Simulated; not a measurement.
# GaCCl (singlet): the correlation ladder, cc-pVTZ, part 2 of 2

Gaussian basis; cc-pVTZ, core rule «outside noble gas», up to 20 orbitals frozen.

## (5) BCCD(T) on RHF

in.yaml

```yaml
crystal:
  periodic: [false, false, false]
  atoms:
    - {symbol: C, position_ang: [0.000000, 0.000000, -1.986233]}
    - {symbol: Ga, position_ang: [0.000000, 0.000000, -0.068233]}
    - {symbol: Cl, position_ang: [0.000000, 0.000000, 2.054467]}
basis:
  gaussian: {orbitals: cc-pVTZ}
magnetization: {spin_polarized: false}
correlation: {method: bccd_t, electrons: outside_noble_gas}
```

Run with:

```console
> dft run in.yaml --threads 1 --pin off --events-out ev --progress --plain --max-ram 4096MiB --backend cpu
```

Log:

```text
Functional definition: HF
  name "HF"
  cite "Fock, Z. Phys. 61, 126 (1930) doi:10.1007/BF01340294"
  parent pbe
  exchange = exact_x
  correlation = 0
670 factors; integrals over basis functions are off by at most 1.3e-3 eV
mean field evaluation 1: about -65864.5832 eV, gradient 1.5e1 eV
mean field evaluation 2: about -65864.6580 eV, gradient 1.6e1 eV
mean field evaluation 4: about -65865.4639 eV, gradient 2.0e0 eV
mean field evaluation 8: about -65865.4949 eV, gradient 4.3e-1 eV
mean field evaluation 16: about -65865.4999 eV, gradient 2.0e-6 eV
mean field evaluation 32: about -65865.4960 eV, gradient 4.8e-1 eV
mean field evaluation 64: about -65839.9099 eV, gradient 5.0e1 eV
mean field evaluation 96: about -65865.4999 eV, gradient 2.2e-6 eV
mean field evaluation 128: about -65858.0141 eV, gradient 1.7e1 eV
mean field evaluation 160: about -65860.9086 eV, gradient 7.2e-1 eV
mean field evaluation 192: about -65865.4999 eV, gradient 4.7e-3 eV
mean field evaluation 224: about -65843.2856 eV, gradient 3.3e-1 eV
mean field -65865.49989892 eV, -2420.5124760459 hartree, gradient 2.0e-6 eV, S^2 0.000000; 5 other end points of the search recorded, 0 dependent functions left out; unrestricted orbitals would lower it
mean field evaluation 256: about -65866.7277 eV, gradient 4.8e-2 eV
unrestricted determinant -65866.80634893 eV, -2420.5604871985 hartree, S^2 1.0143
20 core orbitals not correlated: weight in the atoms' cores, before any rotation towards them, 0.970 or more for the frozen orbitals, at most 0.033 for the correlated occupied ones
reference -65865.49989892 eV, -2420.5124760459 hartree; 7, 7 occupied and 80, 80 virtual orbitals, 670 factors
second order -10.09729021 eV of doubles, -0.00000000 eV of singles
cycle   1  -10.67234686 eV  change   -5.8e-1 eV  update   9.9e-2
cycle   2  -10.96842039 eV  change   -3.0e-1 eV  update   4.0e-2
cycle   3  -11.09336182 eV  change   -1.2e-1 eV  update   2.8e-2
cycle   4  -11.09283766 eV  change    5.2e-4 eV  update   1.2e-2
cycle   5  -11.08935969 eV  change    3.5e-3 eV  update   7.3e-3
cycle   6  -11.09326960 eV  change   -3.9e-3 eV  update   4.7e-3
cycle   7  -11.09598222 eV  change   -2.7e-3 eV  update   3.2e-3
cycle   8  -11.09721992 eV  change   -1.2e-3 eV  update   1.8e-3
cycle   9  -11.09778932 eV  change   -5.7e-4 eV  update   1.0e-3
cycle  10  -11.09764144 eV  change    1.5e-4 eV  update   5.5e-4
cycle  11  -11.09790288 eV  change   -2.6e-4 eV  update   2.6e-4
cycle  12  -11.09803591 eV  change   -1.3e-4 eV  update   1.0e-4
cycle  13  -11.09814282 eV  change   -1.1e-4 eV  update   4.7e-5
cycle  14  -11.09817760 eV  change   -3.5e-5 eV  update   2.1e-5
cycle  15  -11.09817330 eV  change    4.3e-6 eV  update   1.1e-5
perturbative correction -0.62560567 eV, -0.0229905845 hartree
Total energy: -65877.22367790 eV, -2420.9433169767 hartree
```

It took 12 s on 1 thread of AMD EPYC 7R13, shared host; peak memory 0.34 GiB.

From the report: correlation -11.7238 eV; largest double amplitude 0.09.

## (6) CCSDT(Q) on RHF

Edit in.yaml of step 5 so:

```diff
@@ -9,2 +9,2 @@
 magnetization: {spin_polarized: false}
-correlation: {method: bccd_t, electrons: outside_noble_gas}
+correlation: {method: ccsdt_q, electrons: outside_noble_gas}
```

Run with:

```console
> dft run in.yaml --threads 2 --pin off --events-out ev --progress --plain --max-ram 24576MiB --backend cuda --devices 0, --max-vram 18GiB
```

Log:

```text
Functional definition: HF
  name "HF"
  cite "Fock, Z. Phys. 61, 126 (1930) doi:10.1007/BF01340294"
  parent pbe
  exchange = exact_x
  correlation = 0
1259 factors; integrals over basis functions are off by at most 2.1e-7 eV
mean field evaluation 1: about -65864.5903 eV, gradient 1.5e1 eV
mean field evaluation 2: about -65864.6599 eV, gradient 1.5e1 eV
mean field evaluation 4: about -65865.4642 eV, gradient 2.0e0 eV
mean field evaluation 8: about -65865.4950 eV, gradient 4.3e-1 eV
mean field evaluation 16: about -65865.5000 eV, gradient 1.9e-6 eV
mean field evaluation 32: about -65865.4975 eV, gradient 4.8e-1 eV
mean field evaluation 64: about -65854.2749 eV, gradient 1.8e1 eV
mean field evaluation 96: about -65847.7105 eV, gradient 3.8e1 eV
mean field evaluation 128: about -65860.9297 eV, gradient 2.4e-3 eV
mean field evaluation 160: about -65860.9296 eV, gradient 1.1e-1 eV
mean field evaluation 192: about -65837.6584 eV, gradient 4.7e1 eV
mean field evaluation 224: about -65846.9368 eV, gradient 5.9e-4 eV
mean field -65865.49997970 eV, -2420.5124790147 hartree, gradient 1.9e-6 eV, S^2 0.000000; 4 other end points of the search recorded, 0 dependent functions left out; unrestricted orbitals would lower it
unrestricted determinant -65866.80643293 eV, -2420.5604902854 hartree, S^2 1.0143
20 core orbitals not correlated: weight in the atoms' cores, before any rotation towards them, 0.970 or more for the frozen orbitals, at most 0.033 for the correlated occupied ones
reference -65865.49997970 eV, -2420.5124790147 hartree; 7, 7 occupied and 80, 80 virtual orbitals, 1259 factors
second order -10.09733501 eV of doubles, -0.00000000 eV of singles
cycle   1  -10.65509652 eV  change   -5.6e-1 eV  update   1.2e-1
cycle   2  -11.24837046 eV  change   -5.9e-1 eV  update   7.2e-2
cycle   3  -11.83573185 eV  change   -5.9e-1 eV  update   4.1e-2
cycle   4  -11.75403260 eV  change    8.2e-2 eV  update   1.8e-2
cycle   5  -11.72517208 eV  change    2.9e-2 eV  update   1.4e-2
cycle   6  -11.74425413 eV  change   -1.9e-2 eV  update   1.0e-2
cycle   7  -11.75826903 eV  change   -1.4e-2 eV  update   9.6e-3
cycle   8  -11.75976064 eV  change   -1.5e-3 eV  update   9.0e-3
cycle   9  -11.76212574 eV  change   -2.4e-3 eV  update   8.4e-3
cycle  10  -11.79538393 eV  change   -3.3e-2 eV  update   7.6e-3
cycle  11  -11.79048770 eV  change    4.9e-3 eV  update   6.6e-3
cycle  12  -11.81759396 eV  change   -2.7e-2 eV  update   5.4e-3
cycle  13  -11.83456480 eV  change   -1.7e-2 eV  update   3.5e-3
cycle  14  -11.83948662 eV  change   -4.9e-3 eV  update   2.0e-3
cycle  15  -11.84181050 eV  change   -2.3e-3 eV  update   1.3e-3
cycle  16  -11.84357153 eV  change   -1.8e-3 eV  update   6.4e-4
cycle  17  -11.84341042 eV  change    1.6e-4 eV  update   3.7e-4
cycle  18  -11.84314340 eV  change    2.7e-4 eV  update   2.0e-4
cycle  19  -11.84316759 eV  change   -2.4e-5 eV  update   1.4e-4
cycle  20  -11.84321881 eV  change   -5.1e-5 eV  update   7.0e-5
cycle  21  -11.84319047 eV  change    2.8e-5 eV  update   4.3e-5
cycle  22  -11.84318691 eV  change    3.6e-6 eV  update   3.1e-5
cycle  23  -11.84318920 eV  change   -2.3e-6 eV  update   2.2e-5
cycle  24  -11.84318295 eV  change    6.2e-6 eV  update   1.8e-5
cycle  25  -11.84316822 eV  change    1.5e-5 eV  update   1.6e-5
cycle  26  -11.84315146 eV  change    1.7e-5 eV  update   1.5e-5
cycle  27  -11.84312269 eV  change    2.9e-5 eV  update   1.3e-5
cycle  28  -11.84309195 eV  change    3.1e-5 eV  update   1.1e-5
cycle  29  -11.84307253 eV  change    1.9e-5 eV  update   8.7e-6
cycle  30  -11.84304778 eV  change    2.5e-5 eV  update   6.7e-6
cycle  31  -11.84303185 eV  change    1.6e-5 eV  update   4.5e-6
cycle  32  -11.84302775 eV  change    4.1e-6 eV  update   2.7e-6
cycle  33  -11.84302565 eV  change    2.1e-6 eV  update   1.7e-6
cycle  34  -11.84302374 eV  change    1.9e-6 eV  update   1.1e-6
cycle  35  -11.84302392 eV  change   -1.8e-7 eV  update   6.3e-7
cycle  36  -11.84302444 eV  change   -5.3e-7 eV  update   4.2e-7
perturbative correction -0.12412104 eV, -0.0045613641 hartree
Total energy: -65877.46712519 eV, -2420.9522634996 hartree
```

Run time: 12 s. Hardware: 1 × H100 (card shared with other runs) with 2 threads of AMD EPYC 7R13, shared host; peak host memory 0.81 GiB.

From the report: correlation -11.9671 eV; T1 0.022; largest double amplitude 0.46.

## (7) The ladder

No level here is safe as a reference; RCCSDT(Q) serves as a yardstick only. Rows without a time come out of other runs: HF, MP2 and CCSD of CCSD(T), CCSDT of CCSDT(Q).

Differences are taken before rounding.

| method | energy from the lowest RHF (meV) | from RCCSDT(Q) (meV) | time |
| --- | --- | --- | --- |
| RHF | 0.0 | +11967.2 |  |
| UHF | -1306.5 | +10660.8 |  |
| RMP2 | -10097.3 | +1869.9 |  |
| UMP2 | -10812.8 | +1154.4 |  |
| RCCSD | -11124.9 | +842.4 |  |
| UCCSD | -11833.9 | +133.4 |  |
| RCCSD(T) | -11724.2 | +243.0 | 11 s |
| UCCSD(T) | -12424.9 | -457.7 | 38 s (GPU) |
| BCCD(T) | -11723.8 | +243.4 | 12 s |
| RCCSDT | -11843.1 | +124.1 |  |
| RCCSDT(Q) | -11967.2 | 0 | 12 s (GPU) |

Some runs used a GPU and others CPU threads alone; cost is compared among the CPU runs only.

The program flags UCCSD(T) as in doubt (see the logs), so those rows may rest on another solution; read them beside their warnings.

With the free atoms at the same levels and basis (separate runs), the atomisation energy is 5.138 eV at RCCSDT(Q), 4.939 eV at RCCSD(T), 5.639 eV at UCCSD(T), 2.002 eV at RHF.

## (8) Summary of results

This closing draws on all 2 parts.

```
                      quantity        value
RCCSDT(Q) below the RHF energy  -11.9672 eV
           RMP2 from RCCSDT(Q)  +1869.9 meV
           UMP2 from RCCSDT(Q)  +1154.4 meV
          RCCSD from RCCSDT(Q)   +842.4 meV
       RCCSD(T) from RCCSDT(Q)   +243.0 meV
       UCCSD(T) from RCCSDT(Q)   -457.7 meV
                 T1 diagnostic        0.021
```

In words: RCCSD(T) misses by +243.0 meV, 2.0 % of the correlation energy. CCSD(T) misses by +243.0 meV on the restricted determinant and by -457.7 meV on the unrestricted one; the two need not hold the same state or core. Warnings: restricted reference is unstable; spin contamination; large T1 diagnostic.
